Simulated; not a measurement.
# HfIr3: response to strain

Aim: deform HfIr3 (zz strain of -2 %) and compute stress, forces and field gradients with LAPW, PAW and all-electron datasets made for the crystal.

Program: an electronic-structure code. Level of theory: DFT LDA, scalar-relativistic. These are calculated values, not measurements.

## 1. The system as given

The structure is cubic, space group Pm-3m (No. 221). Conventional cell: a = 3.926 Å, b = 3.926 Å, c = 3.926 Å, α = 90.00°, β = 90.00°, γ = 90.00°. Hf (site symmetry m-3m) is surrounded by 12 Ir at 2.78 Å. Ir (site symmetry 4/mmm) is surrounded by 4 Hf at 2.78 Å and 8 Ir at 2.78 Å.

Structure file:

```
Hf Ir
1.0
     3.92600    0.00000    0.00000
     0.00000    3.92600    0.00000
     0.00000    0.00000    3.92600
Hf Ir
1 3
Direct
  0.00000 0.00000 0.00000
  0.00000 0.50000 0.50000
  0.50000 0.00000 0.50000
  0.50000 0.50000 0.00000
```

Atoms are numbered in the order of the input: Hf1, Ir2, Ir3, Ir4.

## 2. After the deformation

Space group Pm-3m before, P4/mmm after.

## 3. Full-potential LAPW

input.yaml reads:

```yaml
crystal:
  lattice:
    - [3.926, 0.0, 0.0]
    - [0.0, 3.926, 0.0]
    - [0.0, 0.0, 3.84748]
  atoms:
    - { symbol: Hf, position: [0.0, 0.0, 0.0] }
    - { symbol: Ir, position: [0.0, 0.5, 0.5] }
    - { symbol: Ir, position: [0.5, 0.0, 0.5] }
    - { symbol: Ir, position: [0.5, 0.5, 0.0] }
kpoints:
  mp_grid: { grid: [11, 11, 11] }
  band_path:
    path:
      - [0.0, 0.0, 0.0]
      - [0.0, 0.5, 0.0]
      - [0.5, 0.5, 0.0]
      - [0.0, 0.0, 0.0]
      - [0.0, 0.0, 0.5]
      - [0.0, 0.5, 0.5]
      - [0.5, 0.5, 0.5]
      - [0.0, 0.0, 0.5]
      - [0.0, 0.5, 0.0]
    npoints: 5
scf:
  occupations: { method: fermi_dirac, width: 0.05 }
hamiltonian:
  xc: lda
  pseudopotentials: { kind: all_electron, lapw: { basis_error: 0.001 } }
output:
  forces: true
  stress: true
  eigenvalues: true
```

Started as:

```
> dft run input.yaml --threads 1 --pin off --max-ram 4096MiB --backend cpu --events-out ev --progress --plain --runs-dir out
```

Standard output, cut to the lines that bear on the results:

```text
LAPW: plane waves up to 8.667 Å⁻¹, error target 1.0e-3 eV per atom; small_component_spin mean_spin; Hf in spheres of 1.398 Å, 42 of its electrons in bands, Dirac shells []; Ir in spheres of 1.351 Å, 41 of its electrons in bands, Dirac shells []
[...]
Pseudopotentials: kind: all_electron
Pseudopotential: Hf, LAPW, valence charge 42, Koelling and Harmon's equation, gaussian nucleus
Pseudopotential: Ir, LAPW, valence charge 41, Koelling and Harmon's equation, gaussian nucleus
Functional definition: SPW92
[...]
Crystal: 4 atoms, lattice volume = 59.303 Å³
Basis set: ecut = 286.1978871292067 eV, 651 PW (Γ), exchange–correlation at level 2
Bands: 99, of which v1, the nominal top of the filled ones, is band 83 counted from 1 (82 counted from 0)
Symmetry: 16 space group operations
Space group: P4/mmm (ITA 123), of the structure as read, at distance tolerance 3.9e-5 Å
k-points: 126 of 1331
[...]
SCF iter   1: F=—  HF=-1864272.309557 eV  |F-HF|=—  |Δ(HF+E_count)|=         —  Δρ=2.40e-2  dr2=2.30e-1  ethr=1.39e-4  ⟨swp⟩=3.0  Hψ=76803  notcnv=0
[...]
the basis was enlarged: its passes take 1.6 MiB over the memory plan, 1 of 1 planned eigensolver slots
[...]
SCF iter  12: F=-1864271.833642 eV  HF=-1864271.833643 eV  |F-HF|=6.92e-8  |Δ(HF+E_count)|=   5.12e-7  Δρ=1.14e-5  dr2=8.07e-8  ethr=8.52e-10  ⟨swp⟩=2.3  Hψ=36519  notcnv=0
[...]
NSCF: frozen V_eff on 41 k-points
SCF converged after 12 iterations
Free energy (F): -1864271.833642 eV
[...]
E sigma→0 (E₀):  -1864271.822320 eV
Entropy (-TS):   -0.022646 eV (-5.661 meV/atom)
Fermi energy:    29.629838 eV
[...]
--- Forces (eV/Å), atoms counted from 1 ---
  atom   1  Hf     0.00000000     0.00000000     0.00000000
  atom   2  Ir    -0.00000000     0.00000000     0.00000000
  atom   3  Ir     0.00000000     0.00000000     0.00000000
  atom   4  Ir    -0.00000000    -0.00000000     0.00000000
[...]
--- Stress (GPa, compression-positive) ---
       -1.431508       0.000000       0.000000
        0.000000      -1.431508       0.000000
        0.000000       0.000000       2.851275
  P = ⅓ Tr σ = -0.0039 GPa (-0.039 kbar)
--- Band table (eV; the first three rows and the last of 126) ---
[...]
```

Wall time 2.9 min (1 thread of Intel Xeon 6975P-C (Granite Rapids), shared host); peak memory 1.8 GiB.

Read from it: pressure 0.00 GPa; no gap.

## 4. PAW on the default files

input.yaml reads:

```yaml
crystal:
  lattice:
    - [3.926, 0.0, 0.0]
    - [0.0, 3.926, 0.0]
    - [0.0, 0.0, 3.84748]
  atoms:
    - { symbol: Hf, position: [0.0, 0.0, 0.0] }
    - { symbol: Ir, position: [0.0, 0.5, 0.5] }
    - { symbol: Ir, position: [0.5, 0.0, 0.5] }
    - { symbol: Ir, position: [0.5, 0.5, 0.0] }
kpoints:
  mp_grid: { grid: [11, 11, 11] }
scf:
  occupations: { method: fermi_dirac, width: 0.05 }
hamiltonian:
  xc: lda
  pseudopotentials: { kind: paw }
output:
  forces: true
  stress: true
  eigenvalues: true
  efg: { contact_densities: true }
```

Started as:

```
> dft run input.yaml --threads 1 --pin off --max-ram 4096MiB --backend cpu --events-out ev --progress --plain --runs-dir out
```

Standard output, cut to the lines that bear on the results:

```text
Hf, Ir: output.efg is read without spin–orbit coupling, which moves field gradients at and beside such atoms by some per cent and up to a factor of two; PAW files take it under magnetization.noncollinear and magnetization.spin_orbit
[...]
Pseudopotentials: kind: paw
Pseudopotential: Hf, paw, valence charge 26, recommended cutoff 420 eV (normal)
Pseudopotential: Ir, paw, valence charge 17, recommended cutoff 420 eV (normal)
[... 1 set-up line as earlier in the session ...]
[...]
Crystal: 4 atoms, lattice volume = 59.303 Å³
Basis set: ecut = 420 eV, 1189 PW (Γ)
Bands: 47, of which v1, the nominal top of the filled ones, is band 39 counted from 1 (38 counted from 0)
[... 2 set-up lines as earlier in the session ...]
k-points: 126 of 1331
[...]
--- Stress (GPa, compression-positive) ---
       -1.472045       0.000000       0.000000
        0.000000      -1.472045       0.000000
        0.000000       0.000000       2.807626
  P = ⅓ Tr σ = -0.0455 GPa (-0.455 kbar)
--- PAW observables at the nuclei: V_zz in 10²¹ V/m², potentials from the cell's mean, atoms counted from 1 ---
  atom   1  Hf V_zz =    +0.081531   η = 0.0000   by run symmetry: allowed
            electrostatic potential = -14194.415528 V   contact ρ = 7500256.027953 e/Å³
  atom   2  Ir V_zz =    -2.396401   η = 0.4025   by run symmetry: allowed
            electrostatic potential = -15797.253910 V   contact ρ = 11123818.762333 e/Å³
  atom   3  Ir V_zz =    -2.396401   η = 0.4025   by run symmetry: allowed
            electrostatic potential = -15797.253910 V   contact ρ = 11123818.762333 e/Å³
  atom   4  Ir V_zz =    +0.562917   η = 0.0000   by run symmetry: allowed
            electrostatic potential = -15797.242432 V   contact ρ = 11123817.136293 e/Å³
--- Band table (eV; the first three rows and the last of 126) ---
[...]
```

Wall time 9.7 s (1 thread of Intel Xeon 6975P-C (Granite Rapids), shared host); peak memory 0.64 GiB.

This run gives: pressure -0.05 GPa; no gap; Vzz Hf1 0.08 (η = 0.00), Ir2 -2.40 (η = 0.40), Ir4 0.56 (η = 0.00) (10²¹ V/m²).

## 5. Datasets made for this crystal

input.yaml, as its differences from that of step 4:

```diff
@@ -16,3 +16,3 @@
   xc: lda
-  pseudopotentials: { kind: paw }
+  pseudopotentials: { kind: all_electron, datasets: crystal }
 output:
```

Started as:

```
> dft run input.yaml --threads 1 --pin off --max-ram 4096MiB --backend cpu --events-out ev --progress --plain --runs-dir out
```

Standard output, cut to the lines that bear on the results:

```text
[...]
band count auto-derived: 48 (N_el = 77.0; filled up to band 39; 47 by the electrons, moments and atoms)
Hf, Ir: output.efg is read without spin–orbit coupling, which moves field gradients at and beside such atoms by some per cent and up to a factor of two; PAW files take it under magnetization.noncollinear and magnetization.spin_orbit
[...]
[... 1 set-up line as earlier in the session ...]
Pseudopotential: Hf, paw, valence charge 26, recommended cutoff 400 eV (normal), Koelling and Harmon's equation, gaussian nucleus
Pseudopotential: Ir, paw, valence charge 17, recommended cutoff 400 eV (normal), Koelling and Harmon's equation, gaussian nucleus
[... 1 set-up line as earlier in the session ...]
[...]
Crystal: 4 atoms, lattice volume = 59.303 Å³
Basis set: ecut = 400 eV, 1037 PW (Γ)
Bands: 48, of which v1, the nominal top of the filled ones, is band 39 counted from 1 (38 counted from 0)
[...]
--- Stress (GPa, compression-positive) ---
       -1.433631       0.000000       0.000000
        0.000000      -1.433631       0.000000
        0.000000       0.000000       2.849491
  P = ⅓ Tr σ = -0.0059 GPa (-0.059 kbar)
--- PAW observables at the nuclei: V_zz in 10²¹ V/m², potentials from the cell's mean, atoms counted from 1 ---
  atom   1  Hf V_zz =    +0.058405   η = 0.0000   by run symmetry: allowed
            electrostatic potential = -14188.493339 V   contact ρ = 7496603.825742 e/Å³
  atom   2  Ir V_zz =    -2.340652   η = 0.3976   by run symmetry: allowed
            electrostatic potential = -15790.813916 V   contact ρ = 11117242.365781 e/Å³
  atom   3  Ir V_zz =    -2.340652   η = 0.3976   by run symmetry: allowed
            electrostatic potential = -15790.813917 V   contact ρ = 11117242.365793 e/Å³
  atom   4  Ir V_zz =    +0.646301   η = 0.0000   by run symmetry: allowed
            electrostatic potential = -15790.805992 V   contact ρ = 11117240.753614 e/Å³
--- Band table (eV; the first three rows and the last of 126) ---
[...]
```

Wall time 65 s (1 thread of Intel Xeon 6975P-C (Granite Rapids), shared host); peak memory 1.7 GiB.

Result: pressure -0.01 GPa; no gap; Vzz Hf1 0.06 (η = 0.00), Ir2 -2.34 (η = 0.40), Ir4 0.65 (η = 0.00) (10²¹ V/m²).

## 6. Side by side

Stress (GPa, compression positive):

```csv
method,xx,yy,zz,yz,xz,xy
LAPW,-1.43,-1.43,2.85,0.00,0.00,0.00
PAW,-1.47,-1.47,2.81,0.00,0.00,0.00
crystal datasets,-1.43,-1.43,2.85,0.00,0.00,0.00
```

| method | pressure (GPa) | Vzz Hf1 (10²¹ V/m²) | Vzz Ir2 (10²¹ V/m²) | Vzz Ir4 (10²¹ V/m²) | SCF cycles, by the record's count |
| --- | --- | --- | --- | --- | --- |
| LAPW | 0.00 | – | – | – | 12 |
| PAW | -0.05 | 0.08 | -2.40 | 0.56 | 7 |
| crystal datasets | -0.01 | 0.06 | -2.34 | 0.65 | 11 |

## 7. What came out

| quantity | value |
| --- | --- |
| pressure | LAPW 0.00, PAW -0.05, crystal datasets -0.01 GPa |
| largest shear or deviatoric stress (LAPW) | 2.86 GPa |

**Reading.** The largest part of the stress beyond the pressure is 2.86 GPa in size, in the zz component; the atoms are carried along and not relaxed. No run of the undeformed cell stands beside it, so pressure and stress hold what the given cell had before the change, as far as its symmetry allows. PAW: stress within 0.05 GPa of LAPW. Crystal datasets: stress within 0.01 GPa of LAPW. Spin-orbit coupling is left out, though the cell holds Ir; in elements this heavy it can shift bands and gaps by tenths of an eV.
